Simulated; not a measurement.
# NH on Rh (100), part 2 of 3

This session takes Rh and sets out to find where and how strongly NH adsorbs.

DFT PBEsol, scalar-relativistic, plane waves, PAW. The steps go on from the part before.

## (3) NH at the bridge (Rh-Rh) site

input.yaml

```yaml
crystal:
  lattice:
    - [2.6728587956, 0.0, 0.0]
    - [0.0, 2.6728587956, 0.0]
    - [0.0, 0.0, 25.6699897385]
  atoms:
    - { symbol: Rh, position: [0.5, 0.5, 0.3311259602] }
    - { symbol: Rh, position: [0.0, 0.0, 0.4047526581] }
    - { symbol: Rh, position: [0.5, 0.5, 0.4785736846] }
    - { symbol: Rh, position: [0.0, 0.0, 0.5493281707] }
    - { symbol: "N", position: [0.0, 0.5, 0.6139951229] }
    - { symbol: H, position: [-0.0164812644, 0.572988599, 0.6529511182] }
basis:
  ecutwfc: 420
kpoints:
  mp_grid: { grid: [11, 11, 1] }
hamiltonian:
  xc: pbesol
scf:
  occupations: { method: gaussian, width: 0.1 }
output:
  forces: true
  eigenvalues: true
  write_density: true
  write_potential: true
  elf: true
  volumetric_format: npy
relax:
  adjacent_minimum: "off"
  f_tol: 0.03
  max_steps: 70
  constraints: [{ sites: [0, 1] }]
efield:
  axis: 3
  dipole_correction: true
  ramp_width: 0.04
```

Started as:

```
dft run input.yaml --threads 2 --pin off --max-ram 5120MiB --backend cpu --events-out ev --progress --plain --runs-dir out
```

Standard output:

```text
Warning: RAYON_NUM_THREADS=2 ignored (pool sized by the plan → 2); use --threads N
[... 8 set-up lines as earlier in the session ...]
Crystal: 6 atoms, lattice volume = 183.391 Å³
Basis set: ecut = 420 eV, 3593 PW (Γ), exchange–correlation on 36×36×360 points (8 copies of the dense FFT grid, shifted against one another)
Bands: 45, of which v1, the nominal top of the filled ones, is band 37 counted from 1 (36 counted from 0)
[... 2 set-up lines as earlier in the session ...]
k-points: 61 of 121 (time reversal used)
[... 12 set-up lines as earlier in the session ...]
SCF iter   1: F=—  HF=-25745.812065 eV  |F-HF|=—  |Δ(HF+E_count)|=         —  Δρ=2.18e-2  dr2=1.08e1  ethr=1.77e-3  p=0.115 e·Å  D=1.13e-1 V/Å  ΔV_dip=-2.91 eV  dr2_dipole=3.97e0  V_vac-E_F(+/−)=2.01/4.92 eV  ⟨swp⟩=8.2  Hψ=11903  notcnv=0  defer=2
efield: sawtooth ramp at fractional position 0.9720 (placed from the atoms, in the widest stretch of the axis that holds none; the zero of the levels goes with the place), width 0.0400; the density the first Hamiltonian is built on has a dipole p = 0.115 e·Å; the dipole correction subtracts the counter field D = 1.13e-1 V/Å, which shifts the + side's vacuum level by -2.91 eV against the − side's; the planar-averaged density in the ramp window peaks in size at 1.5e-5 e/Å³
preconditioner: auto → LDOS  [metal: Δε(μ)=0.037 eV  Ē_g=6.152 eV  σ=0.100 eV  W_gap=0.20  n_scr=18 (ndim 8)  ℏωp=17.8 eV  f_vac=0.590  D(μ)=5.83/eV (n_scr^D=30)  β→1.0]
SCF iter   2: F=—  HF=-25745.674977 eV  |F-HF|=—  |Δ(HF+E_count)|=   1.37e-1  Δρ=8.46e-3  dr2=3.29e-1  ethr=1.77e-3  p=0.103 e·Å  D=1.01e-1 V/Å  ΔV_dip=-2.60 eV  dr2_dipole=5.15e-2  V_vac-E_F(+/−)=2.58/5.19 eV  ⟨swp⟩=2.4  Hψ=3584  notcnv=0  defer=101
SCF iter   3: F=—  HF=-25745.671745 eV  |F-HF|=—  |Δ(HF+E_count)|=   3.23e-3  Δρ=3.41e-3  dr2=7.10e-2  ethr=4.45e-4  p=0.096 e·Å  D=9.47e-2 V/Å  ΔV_dip=-2.43 eV  dr2_dipole=2.17e-2  V_vac-E_F(+/−)=2.68/5.12 eV  ⟨swp⟩=2.3  Hψ=3603  notcnv=0  defer=101
SCF iter   4: F=—  HF=-25745.670504 eV  |F-HF|=—  |Δ(HF+E_count)|=   1.24e-3  Δρ=7.05e-4  dr2=2.71e-3  ethr=9.60e-5  p=0.096 e·Å  D=9.50e-2 V/Å  ΔV_dip=-2.44 eV  dr2_dipole=7.46e-4  V_vac-E_F(+/−)=2.71/5.15 eV  ⟨swp⟩=1.6  Hψ=2743  notcnv=0  defer=101
SCF iter   5: F=—  HF=-25745.670608 eV  |F-HF|=—  |Δ(HF+E_count)|=   1.04e-4  Δρ=2.70e-4  dr2=2.62e-4  ethr=3.66e-6  p=0.096 e·Å  D=9.47e-2 V/Å  ΔV_dip=-2.43 eV  dr2_dipole=7.39e-5  V_vac-E_F(+/−)=2.73/5.16 eV  ⟨swp⟩=2.1  Hψ=4061  notcnv=0  defer=101
SCF iter   6: F=—  HF=-25745.670638 eV  |F-HF|=—  |Δ(HF+E_count)|=   3.01e-5  Δρ=9.06e-5  dr2=6.06e-5  ethr=3.54e-7  p=0.096 e·Å  D=9.45e-2 V/Å  ΔV_dip=-2.43 eV  dr2_dipole=1.25e-5  V_vac-E_F(+/−)=2.74/5.16 eV  ⟨swp⟩=2.3  Hψ=3968  notcnv=0  defer=101
SCF iter   7: F=-25745.670640 eV  HF=-25745.670642 eV  |F-HF|=1.49e-6  |Δ(HF+E_count)|=   3.57e-6  Δρ=3.86e-5  dr2=4.65e-6  ethr=3.04e-8  p=0.096 e·Å  D=9.45e-2 V/Å  ΔV_dip=-2.42 eV  dr2_dipole=5.16e-7  V_vac-E_F(+/−)=2.74/5.17 eV  ⟨swp⟩=22.0  Hψ=27069  notcnv=0
SCF 1 converged in 7 iterations: F = -25745.670640 eV  dr2 = 4.65e-6
relax step   1: F+E_penalty+E_count = -25745.67064018 eV  Δ(F+E_penalty+E_count) = +0.000e0 eV  max|allowed force component| = 4.779e0 eV/Å  Δτ_max = 0.0000 Å  (7 SCF iters, dr2 threshold 2.25e-5 eV, accepted)
Initial density: handed on by an earlier stage of this run
Initial wavefunctions: those handed on with the density
iter 1 solved again at ethr=1.77e-3 eV; its pass at ethr=3.10e-3 eV (dr2=1.31e0 eV) is discarded
SCF iter   1: F=—  HF=-25746.618633 eV  |F-HF|=—  |Δ(HF+E_count)|=         —  Δρ=1.99e-2  dr2=1.29e0  ethr=1.77e-3  p=0.096 e·Å  D=9.45e-2 V/Å  ΔV_dip=-2.43 eV  dr2_dipole=4.30e-1  V_vac-E_F(+/−)=2.70/5.12 eV  ⟨swp⟩=1.0  Hψ=10711  notcnv=0  defer=56
efield: sawtooth ramp at fractional position 0.9720 (handed on by an earlier solve), width 0.0400; the density the first Hamiltonian is built on has a dipole p = 0.096 e·Å; the dipole correction subtracts the counter field D = 9.45e-2 V/Å, which shifts the + side's vacuum level by -2.43 eV against the − side's; the planar-averaged density in the ramp window peaks in size at 3.8e-6 e/Å³
preconditioner: auto → LDOS  [metal: Δε(μ)=0.013 eV  Ē_g=6.498 eV  σ=0.100 eV  W_gap=0.07  n_scr=18 (ndim 8)  ℏωp=17.8 eV  f_vac=0.594  D(μ)=6.22/eV (n_scr^D=48)  β→1.0]
SCF iter   2: F=—  HF=-25746.561036 eV  |F-HF|=—  |Δ(HF+E_count)|=   5.76e-2  Δρ=6.73e-3  dr2=7.13e-2  ethr=1.75e-3  p=0.123 e·Å  D=1.22e-1 V/Å  ΔV_dip=-3.13 eV  dr2_dipole=4.47e-3  V_vac-E_F(+/−)=2.03/5.16 eV  ⟨swp⟩=3.0  Hψ=4717  notcnv=0  defer=63
SCF iter   3: F=—  HF=-25746.553134 eV  |F-HF|=—  |Δ(HF+E_count)|=   7.90e-3  Δρ=2.21e-3  dr2=1.11e-2  ethr=9.64e-5  p=0.109 e·Å  D=1.08e-1 V/Å  ΔV_dip=-2.77 eV  dr2_dipole=1.11e-5  V_vac-E_F(+/−)=2.40/5.17 eV  ⟨swp⟩=2.2  Hψ=4565  notcnv=0  defer=96
SCF iter   4: F=—  HF=-25746.550972 eV  |F-HF|=—  |Δ(HF+E_count)|=   2.16e-3  Δρ=6.38e-4  dr2=1.14e-3  ethr=1.50e-5  p=0.110 e·Å  D=1.08e-1 V/Å  ΔV_dip=-2.78 eV  dr2_dipole=4.11e-6  V_vac-E_F(+/−)=2.39/5.17 eV  ⟨swp⟩=2.3  Hψ=4706  notcnv=0  defer=96
SCF iter   5: F=—  HF=-25746.550821 eV  |F-HF|=—  |Δ(HF+E_count)|=   1.51e-4  Δρ=2.50e-4  dr2=1.22e-4  ethr=1.55e-6  p=0.110 e·Å  D=1.09e-1 V/Å  ΔV_dip=-2.79 eV  dr2_dipole=4.41e-6  V_vac-E_F(+/−)=2.39/5.17 eV  ⟨swp⟩=2.9  Hψ=4768  notcnv=0  defer=96
SCF iter   6: F=-25746.550848 eV  HF=-25746.550862 eV  |F-HF|=1.49e-5  |Δ(HF+E_count)|=   4.17e-5  Δρ=9.93e-5  dr2=3.11e-5  ethr=1.35e-7  p=0.110 e·Å  D=1.08e-1 V/Å  ΔV_dip=-2.78 eV  dr2_dipole=2.03e-6  V_vac-E_F(+/−)=2.39/5.18 eV  ⟨swp⟩=20.1  Hψ=28975  notcnv=0
SCF 2 converged in 6 iterations: F = -25746.550848 eV  dr2 = 3.11e-5
relax step   2: F+E_penalty+E_count = -25746.55084759 eV  Δ(F+E_penalty+E_count) = -8.802e-1 eV  max|allowed force component| = 2.023e0 eV/Å  Δτ_max = 0.1940 Å  (6 SCF iters, dr2 threshold 1.00e-4 eV, accepted)
iter 1 solved again at ethr=4.06e-4 eV; its pass at ethr=3.10e-3 eV (dr2=3.01e-1 eV) is discarded
SCF iter   1: F=—  HF=-25746.666568 eV  |F-HF|=—  |Δ(HF+E_count)|=         —  Δρ=1.34e-2  dr2=2.97e-1  ethr=4.06e-4  p=0.110 e·Å  D=1.08e-1 V/Å  ΔV_dip=-2.78 eV  dr2_dipole=7.80e-2  V_vac-E_F(+/−)=2.38/5.16 eV  ⟨swp⟩=2.0  Hψ=10714  notcnv=0  defer=93
efield: sawtooth ramp at fractional position 0.9720 (handed on by an earlier solve), width 0.0400; the density the first Hamiltonian is built on has a dipole p = 0.110 e·Å; the dipole correction subtracts the counter field D = 1.08e-1 V/Å, which shifts the + side's vacuum level by -2.78 eV against the − side's; the planar-averaged density in the ramp window peaks in size at 9.5e-6 e/Å³
preconditioner: auto → LDOS  [metal: Δε(μ)=0.010 eV  Ē_g=6.593 eV  σ=0.100 eV  W_gap=0.06  n_scr=18 (ndim 8)  ℏωp=17.8 eV  f_vac=0.598  D(μ)=6.14/eV (n_scr^D=40)  β→1.0]
SCF iter   2: F=—  HF=-25746.658502 eV  |F-HF|=—  |Δ(HF+E_count)|=   8.07e-3  Δρ=4.60e-3  dr2=2.82e-2  ethr=4.02e-4  p=0.109 e·Å  D=1.08e-1 V/Å  ΔV_dip=-2.77 eV  dr2_dipole=8.44e-4  V_vac-E_F(+/−)=2.37/5.14 eV  ⟨swp⟩=2.1  Hψ=4308  notcnv=0  defer=93
SCF iter   3: F=—  HF=-25746.654631 eV  |F-HF|=—  |Δ(HF+E_count)|=   3.87e-3  Δρ=1.87e-3  dr2=7.04e-3  ethr=3.81e-5  p=0.103 e·Å  D=1.02e-1 V/Å  ΔV_dip=-2.61 eV  dr2_dipole=9.44e-6  V_vac-E_F(+/−)=2.55/5.16 eV  ⟨swp⟩=2.0  Hψ=4914  notcnv=0  defer=100
SCF iter   4: F=—  HF=-25746.652962 eV  |F-HF|=—  |Δ(HF+E_count)|=   1.67e-3  Δρ=4.14e-4  dr2=3.78e-4  ethr=9.52e-6  p=0.102 e·Å  D=1.01e-1 V/Å  ΔV_dip=-2.59 eV  dr2_dipole=3.93e-6  V_vac-E_F(+/−)=2.56/5.15 eV  ⟨swp⟩=2.8  Hψ=5049  notcnv=0  defer=102
SCF iter   5: F=—  HF=-25746.652904 eV  |F-HF|=—  |Δ(HF+E_count)|=   5.81e-5  Δρ=1.37e-4  dr2=2.76e-5  ethr=1.35e-7  p=0.102 e·Å  D=1.01e-1 V/Å  ΔV_dip=-2.59 eV  dr2_dipole=1.64e-6  V_vac-E_F(+/−)=2.56/5.15 eV  ⟨swp⟩=20.3  Hψ=30739  notcnv=0
SCF iter   6: F=-25746.652922 eV  HF=-25746.652923 eV  |F-HF|=9.56e-7  |Δ(HF+E_count)|=   1.82e-5  Δρ=6.49e-5  dr2=9.28e-6  ethr=3.72e-8  p=0.102 e·Å  D=1.01e-1 V/Å  ΔV_dip=-2.58 eV  dr2_dipole=2.06e-7  V_vac-E_F(+/−)=2.56/5.15 eV  ⟨swp⟩=17.0  Hψ=26368  notcnv=0
SCF 3 converged in 6 iterations: F = -25746.652922 eV  dr2 = 9.28e-6
relax step   3: F+E_penalty+E_count = -25746.65292159 eV  Δ(F+E_penalty+E_count) = -1.021e-1 eV  max|allowed force component| = 2.101e0 eV/Å  Δτ_max = 0.1947 Å  (6 SCF iters, dr2 threshold 1.00e-4 eV, accepted)
[... 11 lines left out ...]
relax step   4: F+E_penalty+E_count = -25746.73833176 eV  Δ(F+E_penalty+E_count) = -8.541e-2 eV  max|allowed force component| = 8.275e-1 eV/Å  Δτ_max = 0.1931 Å  (6 SCF iters, dr2 threshold 1.00e-4 eV, accepted)
[... 9 lines left out ...]
relax step   5: F+E_penalty+E_count = -25746.81328366 eV  Δ(F+E_penalty+E_count) = -7.495e-2 eV  max|allowed force component| = 6.672e-1 eV/Å  Δτ_max = 0.1985 Å  (6 SCF iters, dr2 threshold 1.00e-4 eV, accepted)
[... 10 lines left out ...]
relax step   6: F+E_penalty+E_count = -25746.87714967 eV  Δ(F+E_penalty+E_count) = -6.387e-2 eV  max|allowed force component| = 2.350e-1 eV/Å  Δτ_max = 0.2000 Å  (6 SCF iters, dr2 threshold 6.91e-5 eV, accepted)
[... 14 lines left out ...]
relax step   7: F+E_penalty+E_count = -25746.89734551 eV  Δ(F+E_penalty+E_count) = -2.020e-2 eV  max|allowed force component| = 2.565e-1 eV/Å  Δτ_max = 0.1945 Å  (8 SCF iters, dr2 threshold 6.85e-6 eV, accepted)
[... 8 lines left out ...]
relax step   8: F+E_penalty+E_count = -25746.89960408 eV  Δ(F+E_penalty+E_count) = -2.259e-3 eV  max|allowed force component| = 2.046e-2 eV/Å  Δτ_max = 0.0220 Å  (5 SCF iters, dr2 threshold 8.16e-6 eV, accepted)
iter 1 solved again at ethr=7.44e-9 eV; its pass at ethr=3.10e-3 eV (dr2=5.50e-6 eV) is discarded
SCF iter   1: F=—  HF=-25746.899694 eV  |F-HF|=—  |Δ(HF+E_count)|=         —  Δρ=3.97e-5  dr2=5.50e-6  ethr=7.44e-9  p=0.020 e·Å  D=1.98e-2 V/Å  ΔV_dip=-0.51 eV  dr2_dipole=3.79e-7  V_vac-E_F(+/−)=4.68/5.19 eV  ⟨swp⟩=1.0  Hψ=6954  notcnv=0
efield: sawtooth ramp at fractional position 0.9720 (handed on by an earlier solve), width 0.0400; the density the first Hamiltonian is built on has a dipole p = 0.020 e·Å; the dipole correction subtracts the counter field D = 1.98e-2 V/Å, which shifts the + side's vacuum level by -0.51 eV against the − side's; the planar-averaged density in the ramp window peaks in size at 9.3e-6 e/Å³
preconditioner: auto → LDOS  [metal: Δε(μ)=0.022 eV  Ē_g=6.751 eV  σ=0.100 eV  W_gap=0.12  n_scr=18 (ndim 8)  ℏωp=17.8 eV  f_vac=0.600  D(μ)=6.29/eV (n_scr^D=48)  β→1.0]
SCF iter   2: F=—  HF=-25746.899609 eV  |F-HF|=—  |Δ(HF+E_count)|=   8.50e-5  Δρ=4.31e-5  dr2=6.21e-6  ethr=7.44e-9  p=0.020 e·Å  D=1.98e-2 V/Å  ΔV_dip=-0.51 eV  dr2_dipole=4.25e-10  V_vac-E_F(+/−)=4.69/5.19 eV  ⟨swp⟩=2.2  Hψ=4743  notcnv=0
SCF iter   3: F=—  HF=-25746.899608 eV  |F-HF|=—  |Δ(HF+E_count)|=   9.58e-7  Δρ=1.21e-5  dr2=4.23e-7  ethr=7.44e-9  p=0.020 e·Å  D=1.98e-2 V/Å  ΔV_dip=-0.51 eV  dr2_dipole=1.02e-8  V_vac-E_F(+/−)=4.69/5.19 eV  ⟨swp⟩=2.0  Hψ=4346  notcnv=0
SCF iter   4: F=-25746.899609 eV  HF=-25746.899609 eV  |F-HF|=1.55e-8  |Δ(HF+E_count)|=   3.61e-7  Δρ=4.01e-6  dr2=5.82e-8  ethr=1.35e-10  p=0.020 e·Å  D=1.98e-2 V/Å  ΔV_dip=-0.51 eV  dr2_dipole=2.17e-9  V_vac-E_F(+/−)=4.69/5.19 eV  ⟨swp⟩=13.1  Hψ=23272  notcnv=0
SCF 9 converged in 4 iterations: F = -25746.899609 eV  dr2 = 5.82e-8
relax step   9: F+E_penalty+E_count = -25746.89960853 eV  Δ(F+E_penalty+E_count) = -4.451e-6 eV  max|allowed force component| = 2.055e-2 eV/Å  Δτ_max = 0.0000 Å  (4 SCF iters, accepted)
WARN: The output density's exchange-correlation potential varies sharply where the density is thin. Do not read a vacuum level from v_tot or v_xc, or from such a field of the output density. On a cell that repeats whose density bears no net charge and no dipole along the vacuum's axis use v_es (v_loc + v_h of the components); under efield.dipole_correction with no amplitude use v_es + v_field, which holds any external_charges[].barrier, or the levels of the report's work_function block, which leave it out; under a non-zero efield.amplitude the vacuum is tilted and has no level; on a cell that repeats and bears such a dipole with no correction it is tilted too, and efield.dipole_correction with no amplitude gives each side of its ramp a level where efield: is served; in a cell that repeats whose density bears a net charge (total_charge, or a fill off its count) it is curved and has none; of a slab under crystal.periodic whose density bears no net charge use v_es, which has a level on each side, short of where the two are joined; of another it falls or rises all the way out and has none; of a slab beside external_charges read slab_vacuum_level instead, which it has where they leave it neutral. The grid or the basis barely resolves most such structure, and the values can differ between equally converged runs; as a rule a tighter scf.convergence.dr2_threshold does not remove it. Where the density itself ripples (under the LDA too) a higher basis.ecutwfc lessens it. The files hold the spikes' plane waves up to the density's cutoff. Files: v_tot_of_output_density and the like, and their columns of v_z.tsv (output.write_potential); v_xc_of_output_density and the like, and their columns of v_comp_z.tsv (output.write_potential_components). Measured: with its Gaussian average of σ = 0.25 Å subtracted twice, the exchange-correlation potential is over 0.1 eV at 7 of the grid points where the equally averaged density (valence and model cores) is under 1e-3 e/Å³, and 0.124 eV at the most among them, at an averaged density of 1.5e-8 e/Å³. The input density's (outcome.potential() and, of a run that writes arrays, v_tot and v_xc) is over 0.1 eV, so measured, at 213 points of its own thin density, 0.152 eV at the most. See output.write_potential in the manual, Limitations
SCF converged after 4 iterations
Free energy (F): -25746.899609 eV
Harris-Foulkes:  -25746.899609 eV  (|F-HF|=1.55e-8)
Internal energy: -25746.868175 eV  (E = F + TS)
E sigma→0 (E₀):  -25746.883892 eV
Entropy (-TS):   -0.031433 eV (-5.239 meV/atom)
Fermi energy:    3.874849 eV
Dipole field:    D = 0.019697 V/Å  (p = 0.019963 e·Å, saw-weighted, corrected)
Work function:   Φ+ = 4.6863 eV   Φ− = 5.1919 eV
Levels:          The Fermi level and band energies are counted from a zero that moves with the ramp; work functions are not
--- Per-component energies (eV) ---
  E_band       = -1621.378551
  E_kinetic    = 2433.781939
  E_local      = -142610.545190  (includes V_loc(G=0)·N_el)
  E_nonlocal   = 1474.900393
  E_hartree    = 69690.564793
  E_xc         = -947.711031
  E_vxc        = -1195.199408  (∫ρ·V_xc dr)
  E_paw        = -14218.528533  (= ΣΔE_a)
  E_vpaw       = -1106.849098  (= ΣTr[D̂ρ^β])
  E_aug_tail   = 0.002116  (compensation charges beyond the density's cutoff)
  E_efield     = 0.000197  (sawtooth field / dipole correction)
  E_vefield    = 1.357244  (∫n·V_field dr)
  E_ewald      = 58429.534243
  E_core_change = 1.132898  (= ΣΔE_core)
  E_smearing   = -0.031433  (= −TS)
  E_closure    = 0.000000  (closes the sum)
  Σ components = -25746.899609   (vs F -25746.899609, Δ=0.00e0)
--- Forces (eV/Å), atoms counted from 1 ---
  atom   1  Rh     0.00236217     0.00009246     0.63062548
  atom   2  Rh    -0.01128818     0.00050394    -0.66722761
  atom   3  Rh     0.00387678     0.00035958     0.01725016
  atom   4  Rh     0.01293327    -0.00104636     0.02054821
  atom   5  N     -0.01390141     0.00136255     0.00547627
  atom   6  H      0.00607525    -0.00126768    -0.00668768
  max |Σ_I F_I| component: 5.79e-5 eV/Å
--- Band table (eV; the first three rows and the last of 61) ---
  k-point 0: bands = ["-75.2816", "-74.9843", "-74.7786", "-74.2778", "-43.4155", "-43.0954", "-43.0151", "-42.7259", "-42.6995", "-42.6899", "-42.5824", "-42.4549", "-42.4384", "-42.0629", "-42.0206", "-42.0061", "-12.6638", "-3.9473", "-3.3017", "-2.3140", "-1.9301", "-1.5691", "-1.3556", "-0.6627", "-0.5391", "0.3472", "0.5998", "1.1364", "1.2961", "1.6377", "1.9048", "2.5754", "2.8299", "2.8493", "3.0611", "3.4075", "3.4400", "4.0338", "4.1229", "4.3524", "4.4897", "4.8500", "5.8392", "6.6530", "8.1118"]
  k-point 1: bands = ["-75.2780", "-74.9801", "-74.7763", "-74.2747", "-43.4092", "-43.1366", "-43.0073", "-42.7488", "-42.7203", "-42.6863", "-42.5691", "-42.4702", "-42.4546", "-42.0623", "-42.0500", "-42.0040", "-12.6021", "-3.7341", "-3.1479", "-2.1794", "-1.7768", "-1.5005", "-1.2847", "-0.8415", "-0.4126", "0.3958", "0.6869", "1.0673", "1.1802", "1.5863", "2.1597", "2.3262", "2.5746", "2.6091", "2.9919", "3.5544", "3.5785", "3.6739", "4.1340", "4.2966", "4.4620", "4.8468", "6.2425", "6.8385", "8.3613"]
  k-point 2: bands = ["-75.2683", "-74.9688", "-74.7699", "-74.2665", "-43.3932", "-43.2394", "-42.9961", "-42.8549", "-42.7063", "-42.6761", "-42.5653", "-42.5444", "-42.4540", "-42.1360", "-42.0530", "-41.9982", "-12.4365", "-3.1753", "-2.8697", "-1.9950", "-1.4556", "-1.2293", "-1.1847", "-0.7244", "-0.2273", "0.4783", "0.9454", "0.9691", "1.1720", "1.3737", "1.8324", "2.1075", "2.2925", "2.6895", "2.7780", "3.0946", "3.2109", "3.6118", "4.1173", "4.6130", "4.7395", "4.8015", "6.3264", "8.0631", "8.9644"]
  k-point 60: bands = ["-75.2375", "-74.9283", "-74.7467", "-74.2365", "-43.3683", "-43.1753", "-43.1029", "-43.0971", "-43.0222", "-42.7418", "-42.6518", "-42.5870", "-42.4631", "-42.3595", "-42.0414", "-42.0249", "-11.1883", "-4.4567", "-2.0229", "-1.7201", "-1.5158", "-0.6974", "-0.4785", "-0.0574", "0.1701", "0.5148", "0.7340", "0.8729", "1.0803", "1.3389", "1.4742", "2.0187", "2.2252", "2.9090", "3.2083", "3.4717", "4.0565", "4.1561", "4.9338", "5.7125", "6.0373", "6.9395", "7.1946", "8.0996", "9.9778"]
--- Relaxed structure (9 steps of the walk, 9 accepted, 0 SCFs on fresh bases) ---
  F+E_penalty+E_count = -25746.89960853 eV   max|allowed force component| = 2.055e-2 eV/Å
  atoms:
    - { symbol: Rh, position: [0.5, 0.5, 0.3311259602] }
    - { symbol: Rh, position: [0.0, 0.0, 0.4047526581] }
    - { symbol: Rh, position: [0.4962108960484291, 0.5000341295734088, 0.47725452831728277] }
    - { symbol: Rh, position: [-0.01578343838978199, 0.00022432270246816108, 0.5547442778299957] }
    - { symbol: N, position: [-0.03873343599520297, 0.5002080541315793, 0.6086727034318454] }
    - { symbol: H, position: [-0.38038752322659525, 0.5003589880549015, 0.6301028661289279] }
```

It took 6.5 min on 2 threads of Intel Xeon Platinum 8259CL at 2.50GHz (Skylake/Cascade Lake), shared host; peak memory 0.72 GiB.

Step by step:

```
step  E - E(step 1) (eV/cell)  largest force component (eV/Å)
   1                   0.0000                          4.7789
   2                  -0.8802                          2.0227
   3                  -0.9823                          2.1010
   4                  -1.0677                          0.8275
   5                  -1.1426                          0.6672
   6                  -1.2065                          0.2350
   7                  -1.2267                          0.2565
   8                  -1.2290                          0.0205
   9                  -1.2290                          0.0205
```

Step 1 is the start.

Read from this run: work function 4.69 eV (top face), 5.19 eV (bottom face); dipole along +c 0.020 e·Å per cell.

Density in a lattice plane of the grid's cell (edges 2.67 and 25.67 Å, at 0.500 of the third edge), which holds Rh and N and H.

Values in e/Å³, 12 rows by 6 columns:
```
 0.00  0.00  0.00  0.00  0.00  0.00
 0.00  0.00  0.00  0.00  0.00  0.00
 0.00  0.00  0.00  0.00  0.00  0.00
 0.04  0.03  0.02  0.03  0.05  0.04
 1.43  0.66  0.19  0.12  0.34  1.03
 0.31  0.61  2.91  5.59  2.74  0.58
 0.35  0.30  0.23  0.19  0.23  0.30
 0.36  1.32  8.13 15.05  8.13  1.32
 0.01  0.01  0.01  0.01  0.01  0.01
 0.00  0.00  0.00  0.00  0.00  0.00
 0.00  0.00  0.00  0.00  0.00  0.00
 0.00  0.00  0.00  0.00  0.00  0.00
```
Columns run along the first of these edges and rows up along the second, over one cell in 6 and 12 even steps from the bottom left corner. Atoms in the plane (fractional): Rh at (0.50, 0.33), Rh at (0.50, 0.48), N at (0.96, 0.61), H at (0.62, 0.63).

ELF in the same plane.

Ten even steps from ' ' (0.00) to '@' (0.89):
```
            
            
            
            
            
            
##**::##@@##
--%%==..****
::::......::
--::++##++::
--::==**==::
::::::::::::
::::**%%**::
--::==++==::
            
            
            
            
            
            
```
Columns run along the first of these edges and rows up along the second, over one cell in 6 and 20 even steps from the bottom left corner. Atoms in the plane (fractional): Rh at (0.50, 0.33), Rh at (0.50, 0.48), N at (0.96, 0.61), H at (0.62, 0.63).

Both are smooth fields of the valence electrons: close to the nuclei they are not physical.

Outside the cores ELF peaks at 0.98 at H; 0.89 beside N, off the lines to its neighbours, 0.7 Å from N.

(Part 2 of 3 ends here.)
